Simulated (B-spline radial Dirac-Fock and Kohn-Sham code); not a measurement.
# Inner shells of Po³¹⁺

Wanted for the Po³¹⁺ ion: its X-ray form factor and Compton profile and the binding energy of each subshell.

Method: a free atom or ion on a radial basis; each step names its model; computed with B-spline radial Dirac-Fock and Kohn-Sham code, version 2.

## 1. What is computed

The Po³¹⁺ ion in the configuration 1s2 2s2 2p6 3s2 3p6 3d10 4s2 4p6 4d10 4f7.

```yaml
nuclear_charge: 84
electrons: 53
mass_number: 209
nuclear_rms_radius: 5.5628 fm
```

## 2. X-ray scattering functions

Model: Dirac-Fock average of configuration, finite nucleus; form factor of the spherical density, Waller-Hartree incoherent function, impulse-approximation Compton profiles.

The run's settings:

```ini
task = scatter
Z = 84
charge = 31
configuration = 1s2 2s2 2p6 3s2 3p6 3d10 4s2 4p6 4d10 4f7
mass_number = 209
rms_radius = 5.5628  # fm
s = [0.0, 0.05, 0.1, 0.15, 0.2, 0.25, 0.3, 0.35, 0.4, 0.45, 0.5, 0.6, 0.7, 0.8, 0.9, 1.0, 1.1, 1.2, 1.4, 1.6, 1.8, 2.0, 2.5, 3.0, 3.5, 4.0, 5.0, 6.0]  # 1/A
pz = [0, 0.1, 0.2, 0.3, 0.4, 0.5, 0.6, 0.8, 1.0, 1.2, 1.4, 1.6, 1.8, 2.0, 2.5, 3.0, 4.0, 5.0, 7.0, 10.0, 15.0, 20.0, 30.0, 40.0, 60.0, 100.0]  # a.u.
photon_energy = [1000, 2000, 5000, 8047.8, 50000, 100000, 200000, 500000]  # eV
```

Main fields of the result record, rounded:

```text
status: converged
form_factor [e]: [53.0, 52.915, 52.66, 52.239, 51.659, 50.927, 50.054, 49.052, 47.934, 46.716, 45.412, 42.61, 39.656, 36.667, 33.746, 30.977, 28.418, 26.108, 22.282, 19.446, 17.397, 15.888, 13.208, 10.949, 8.9224, 7.3179, 5.4432, 4.5647]
incoherent: [3.3213e-11, 0.063328, 0.25197, 0.56198, 0.98698, 1.5185, 2.1461, 2.8585, 3.6431, 4.4873, 5.3783, 7.2534, 9.183, 11.101, 12.964, 14.746, 16.439, 18.043, 21.011, 23.706, 26.163, 28.392, 32.985, 36.373, 38.922, 40.93, 43.936, 46.07]
compton_total [1/a.u.]: [2.5751, 2.5748, 2.5741, 2.5728, 2.571, 2.5687, 2.5659, 2.5586, 2.5493, 2.5378, 2.5241, 2.5081, 2.4898, 2.4692, 2.4073, 2.3301, 2.1326, 1.8913, 1.3871, 0.85183, 0.44828, 0.26013, 0.10314, 0.048606, 0.015672, 0.0034573]
shells: ["1s1/2", "2s1/2", "2p1/2", "2p3/2", "3s1/2", "3p1/2", "3p3/2", "3d3/2", "3d5/2", "4s1/2", "4p1/2", "4p3/2", "4d3/2", "4d5/2", "4f5/2", "4f7/2"]
occupation: [2.0, 2.0, 2.0, 4.0, 2.0, 2.0, 4.0, 4.0, 6.0, 2.0, 2.0, 4.0, 4.0, 6.0, 3.0, 4.0]
mean_momentum [a.u.]: [94.343, 33.64, 43.991, 37.163, 16.94, 20.177, 18.149, 21.807, 21.142, 9.3396, 10.513, 9.7441, 10.962, 10.708, 11.797, 11.679]
r2 [bohr^2]: 4.6398
r_inverse [1/bohr]: 632.39
r1 [bohr]: 12.834
coherent [b]: [1860.9, 1837.8, 1689.4, 1461.7, 213.51, 71.435, 21.373, 3.9544]
incoherent_cross_section [b]: [0.054434, 0.21449, 1.2369, 2.8238, 17.181, 19.966, 19.062, 14.726]
radial_jk:
  4f: {"j0": [1.0, 0.99709, 0.98843, 0.97414, 0.95449, 0.92979, 0.90044, 0.86693, 0.82977, 0.78952, 0.74676, 0.65608, 0.56234, 0.46969, 0.38161, 0.30069, 0.22866, 0.1664, 0.071395, 0.011517, -0.021374, -0.035861, -0.033744, -0.018853, -0.0081949, -0.0027225, 0.00037424, 0.0004659], "j2": [0.0, 0.0011617, 0.0046184, 0.010286, 0.018027, 0.027656, 0.038946, 0.051637, 0.065442, 0.080058, 0.095174, 0.12569, 0.15468, 0.18021, 0.20088, 0.21582, 0.22475, 0.22782, 0.2188, 0.19528, 0.1644, 0.13197, 0.064711, 0.025913, 0.0079167, 0.00089005, -0.0015824, -0.00095655], "j4": [0.0, 5.2863e-07, 8.4088e-06, 4.2157e-05, 0.00013144, 0.00031536, 0.0006402, 0.0011568, 0.0019177, 0.0029741, 0.0043733, 0.0083528, 0.014064, 0.021532, 0.030587, 0.040889, 0.051974, 0.063313, 0.084669, 0.10146, 0.11179, 0.11538, 0.10215, 0.075325, 0.05001, 0.031207, 0.011036, 0.003699], "j6": [0.0, 1.5855e-10, 1.0086e-08, 1.1375e-07, 6.3028e-07, 2.3617e-06, 6.9004e-06, 1.696e-05, 3.6695e-05, 7.1967e-05, 0.00013052, 0.0003582, 0.00081881, 0.0016325, 0.0029251, 0.0048093, 0.0073663, 0.010631, 0.019155, 0.029641, 0.040816, 0.051319, 0.068561, 0.070481, 0.0621, 0.049845, 0.027631, 0.014], "r2": 0.15795, "r4": 0.040955, "r6": 0.015889}
```

Form factor and incoherent function, every second point:

```csv
s (1/Å),f (e),f / N,S(s)
0,53.00,1.000,0
0.100,52.66,0.994,0.2520
0.200,51.66,0.975,0.9870
0.300,50.05,0.944,2.146
0.400,47.93,0.904,3.643
0.500,45.41,0.857,5.378
0.700,39.66,0.748,9.183
0.900,33.75,0.637,12.96
1.10,28.42,0.536,16.44
1.40,22.28,0.420,21.01
1.80,17.40,0.328,26.16
2.50,13.21,0.249,32.99
3.50,8.922,0.168,38.92
5.00,5.443,0.103,43.94
```

## 3. Core and valence levels

Model: Dirac-Fock average of configuration, Delta-SCF, finite nucleus, first-order Breit with its frequency dependence, self-energy and vacuum polarisation.

The run's settings:

```ini
task = binding
```

Main fields of the result record, rounded:

```text
status: converged
shells: ["K", "L1", "L2", "L3", "M1", "M2", "M3", "M4", "M5", "N1", "N2", "N3", "N4", "N5", "N6,7"]
total_energy_parts [Ha]: [-21750.1732, 29.9474438, -3.16311056, -0.63588801, 23.0994287, -4.8192362]
koopmans [eV]: [94808.0, 18138.6, 17447.5, 14987.3, 5271.58, 4961.59, 4398.61, 3899.87, 3782.09, 2000.83, 1862.94, 1708.43, 1483.58, 1453.14, 1175.31]
dirac_coulomb [eV]: [94731.2, 18100.0, 17403.8, 14948.1, 5256.32, 4945.16, 4384.18, 3882.63, 3765.58, 1997.75, 1859.76, 1705.84, 1480.78, 1450.55, 1172.29]
gaunt [eV]: [-387.461, -45.4413, -77.1343, -51.1921, -9.03557, -15.2905, -9.88957, -6.97409, -4.95648, -2.45611, -4.01926, -2.53139, -1.58202, -1.06628, -0.14818]
retardation [eV]: [28.8863, 4.07357, 8.05403, 8.07303, 0.837613, 1.57791, 1.59429, 0.727873, 0.707439, 0.264164, 0.453223, 0.446712, 0.196217, 0.193798, 0.0333474]
breit_frequency [eV]: [7.75455, -0.644147, -0.144069, 3.46714, -0.171107, -0.228039, 0.725585, -0.065768, 0.0131188, -0.0486351, -0.0731135, 0.198487, -0.0221204, 0.000342479, -0.0123673]
self_energy [eV]: [-238.441, -36.7865, -1.78709, -3.17915, -8.65741, -0.639312, -0.843503, 0.557875, 0.247124, -2.40886, -0.169981, -0.2292, 0.138555, 0.0589029, 0.0957871]
vacuum_polarisation [eV]: [52.5609, 7.70386, 0.621004, -0.243417, 1.78114, 0.159879, -0.0688345, -0.0776929, -0.0728736, 0.497051, 0.0457587, -0.0191403, -0.0199658, -0.0186771, -0.0131959]
binding [eV]: [94194.5, 18028.9, 17333.4, 14905.0, 5241.08, 4930.74, 4375.7, 3876.8, 3761.52, 1993.6, 1855.99, 1703.71, 1479.49, 1449.72, 1172.24]
mean_radius [bohr]: [0.0155385, 0.064642, 0.0529818, 0.0621097, 0.167431, 0.158225, 0.174481, 0.151467, 0.156373, 0.358586, 0.357267, 0.385328, 0.380493, 0.389072, 0.372562]
```

total_energy_parts: Dirac-Coulomb, Gaunt, retardation, frequency dependence, self-energy, vacuum polarisation. 

The binding energies by parts, in eV; the parts add up.

```csv
level,-ε,relaxation,Breit,QED,binding
K,94808.0,-76.87,-350.82,-185.88,94194.5
L1,18138.6,-38.59,-42.01,-29.08,18028.9
L2,17447.5,-43.68,-69.22,-1.17,17333.4
L3,14987.3,-39.23,-39.65,-3.42,14905.0
M1,5271.6,-15.26,-8.37,-6.88,5241.1
M2,4961.6,-16.43,-13.94,-0.48,4930.7
M3,4398.6,-14.43,-7.57,-0.91,4375.7
M4,3899.9,-17.24,-6.31,0.48,3876.8
M5,3782.1,-16.51,-4.24,0.17,3761.5
N1,2000.8,-3.08,-2.24,-1.91,1993.6
N2,1862.9,-3.19,-3.64,-0.12,1856.0
N3,1708.4,-2.59,-1.89,-0.25,1703.7
N4,1483.6,-2.80,-1.41,0.12,1479.5
N5,1453.1,-2.59,-0.87,0.04,1449.7
"N6,7",1175.3,-3.03,-0.13,0.08,1172.2
```

## 4. Results

| quantity | value |
| --- | --- |
| rms radius of the electron cloud | 0.296 bohr |
| form factor halves at | 1.2 1/Å |
| Compton profile at zero | 2.575 1/a.u. |
| deepest level listed, K (1s) | 94194.5 eV |
| least bound, N6,7 (4f) | 1172.2 eV |
| ionisation energy, NIST (theoretical) | 1180.00 eV |

**Reading.** The form factor starts at the 53 electrons and halves by s = 1.2 1/Å. Incoherent scattering outweighs coherent from 500 keV on, among the energies asked. The K (1s) level lies 76.9 eV under Koopmans' value by relaxation alone; Breit gives -350.82 and QED -185.88 eV. NIST's ionisation energy differs by +7.76 eV from the least binding energy, within its stated uncertainty. The Hartree-Fock and Dirac-Fock values hold no electron correlation.
